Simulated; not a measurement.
Program: an electronic-structure code.

Input:

```yaml
crystal:
  lattice:
    - [-4.1642, -4.1642, 0.0]
    - [4.1642, -4.1642, 0.0]
    - [0.0, 0.0, 5.3272]
  atoms:
    - { symbol: Si, position: [0.51860209, 0.49143996, 0.00375484] }
    - { symbol: Si, position: [-0.01022668, 0.49710693, 0.25358563] }
    - { symbol: O, position: [0.21148775, 0.50904236, 0.03409205] }
    - { symbol: O, position: [-0.00524819, 0.19417637, 0.24318011] }
    - { symbol: O, position: [0.78785195, 0.53739689, 0.055043], spin: 0.12 }
    - { symbol: O, position: [-0.00419335, 0.80682086, 0.25467563] }
    - { symbol: Si, position: [0.49611901, 0.49179876, 0.48699205] }
    - { symbol: Si, position: [0.10237041, 0.55656949, 0.76224769] }
    - { symbol: O, position: [0.20189757, 0.50661175, 0.47665133] }
    - { symbol: O, position: [-0.01924672, 0.16854293, 0.7390235] }
    - { symbol: O, position: [0.78349353, 0.4651097, 0.48563146] }
    - { symbol: O, position: [0.00363142, 0.81155222, 0.74850016] }
    - { symbol: Si, position: [-0.01048485, -0.00249865, 0.00188127] }
    - { symbol: Si, position: [0.49101932, -0.00909134, 0.24874068] }
    - { symbol: O, position: [0.68571876, -0.00626974, -0.00451097] }
    - { symbol: O, position: [0.49350057, 0.69767219, 0.25770004] }
    - { symbol: O, position: [0.29474742, -0.00821911, -0.00182224] }
    - { symbol: O, position: [0.4895415, 0.29119767, 0.24375837] }
    - { symbol: Si, position: [-0.00667337, -0.00445219, 0.4904939] }
    - { symbol: Si, position: [0.48866831, -0.00142173, 0.74772432] }
    - { symbol: O, position: [0.68629961, -0.00514786, 0.5005257] }
    - { symbol: O, position: [0.48115536, 0.68549739, 0.7478541] }
    - { symbol: O, position: [0.29622745, -0.00383719, 0.49752657] }
    - { symbol: O, position: [0.45788581, 0.29983729, 0.74631302], spin: 0.06 }
    - { symbol: B, position: [0.85947306, 0.38134873, 0.72626668], spin: 0.18 }
magnetization:
  spin_polarized: true
basis:
  ecutwfc: 420.0
kpoints:
  mp_grid: { grid: [2, 2, 2] }
hamiltonian:
  xc: pbe
  dispersion: d3bj
  pseudopotentials: { kind: paw, paw: { folder: soft_1 } }
scf:
  occupations: { method: gaussian, width: 0.05 }
  lower_state_search: "off"
  max_iter: 58
neb:
  images: 2
  f_tol: 0.05
  max_iterations: 8
  order_check: false
  climbing: false
  final_atoms:
    - { symbol: Si, position: [0.50619434, 0.50464248, 0.00957409] }
    - { symbol: Si, position: [0.00853782, 0.50919362, 0.25126997] }
    - { symbol: O, position: [0.20332269, 0.50374177, 0.00247523] }
    - { symbol: O, position: [0.00990459, 0.20886399, 0.25630185] }
    - { symbol: O, position: [0.8132806, 0.50545204, -0.00043664] }
    - { symbol: O, position: [0.0065426, 0.80241888, 0.24218052] }
    - { symbol: Si, position: [0.51002939, 0.50261825, 0.49821314] }
    - { symbol: Si, position: [0.0109126, 0.50162374, 0.75229122] }
    - { symbol: O, position: [0.20485622, 0.50817403, 0.50185089] }
    - { symbol: O, position: [0.0416037, 0.20029872, 0.75369037] }
    - { symbol: O, position: [0.81388132, 0.50655503, 0.50448634] }
    - { symbol: O, position: [0.01844108, 0.8146098, 0.75214245] }
    - { symbol: Si, position: [0.00373195, 0.00833707, 0.01302255] }
    - { symbol: Si, position: [0.50994599, 0.0029936, 0.24637086] }
    - { symbol: O, position: [0.7162655, 0.03492104, 0.01416657] }
    - { symbol: O, position: [0.50342101, 0.69330209, 0.24530673] }
    - { symbol: O, position: [0.29787869, -0.00616976, 0.02313124] }
    - { symbol: O, position: [0.50498967, 0.30593434, 0.25691994] }
    - { symbol: Si, position: [-0.01893727, 0.00866161, 0.49626165] }
    - { symbol: Si, position: [0.39767484, -0.05616201, 0.73762471] }
    - { symbol: O, position: [0.71191038, -0.03802918, 0.44472532] }
    - { symbol: O, position: [0.49568877, 0.6886009, 0.75154117] }
    - { symbol: O, position: [0.28817784, -0.00873791, 0.4659281] }
    - { symbol: O, position: [0.51923401, 0.3316409, 0.76120542] }
    - { symbol: B, position: [0.64064742, 0.11893972, 0.7735991] }
  n_images: 5
```

Run as:

```bash
$ dft run input.yaml --threads 2 --pin off --max-ram 5120MiB --backend cpu --events-out ev --progress --plain --runs-dir out
```

Task: What happens when this is run?

Result: The program refused the input.

```
Error: YAML parse error: error: line 78 column 3: unknown field `n_images`, expected one of images, spring, climbing, order_check, relax_end_points, f_tol, exx_force_gate, max_iterations, max_displacement, density_extrapolation, optimiser, initial_path, freeze_fraction, magnetization_jump, magnetization_bend, levels_near_fermi, parallel_images, constraints, final_atoms
  --> <input>:78:3
   |
76 |     - { symbol: O, position: [0.51923401, 0.3316409, 0.76120542] }
77 |     - { symbol: B, position: [0.64064742, 0.11893972, 0.7735991] }
78 |   n_images: 5
   |   ^ unknown field `n_images`, expected one of images, spring, climbing, order_check, relax_end_points, f_tol, exx_force_gate, max_iterations, max_displacement, density_extrapolation, optimiser, initial_path, freeze_fraction, magnetization_jump, magnetization_bend, levels_near_fermi, parallel_images, constraints, final_atoms
79 | checkpoint: { write: ck, compress: false, write_wavefunctions: fals…
```

Timing: the PBE-D3(BJ) path search behind this (25 atoms in its input) lasted 0.02 s of wall time on 2 threads of Intel Xeon 6975P-C (Granite Rapids). The host was shared with other jobs. The program was a development build.
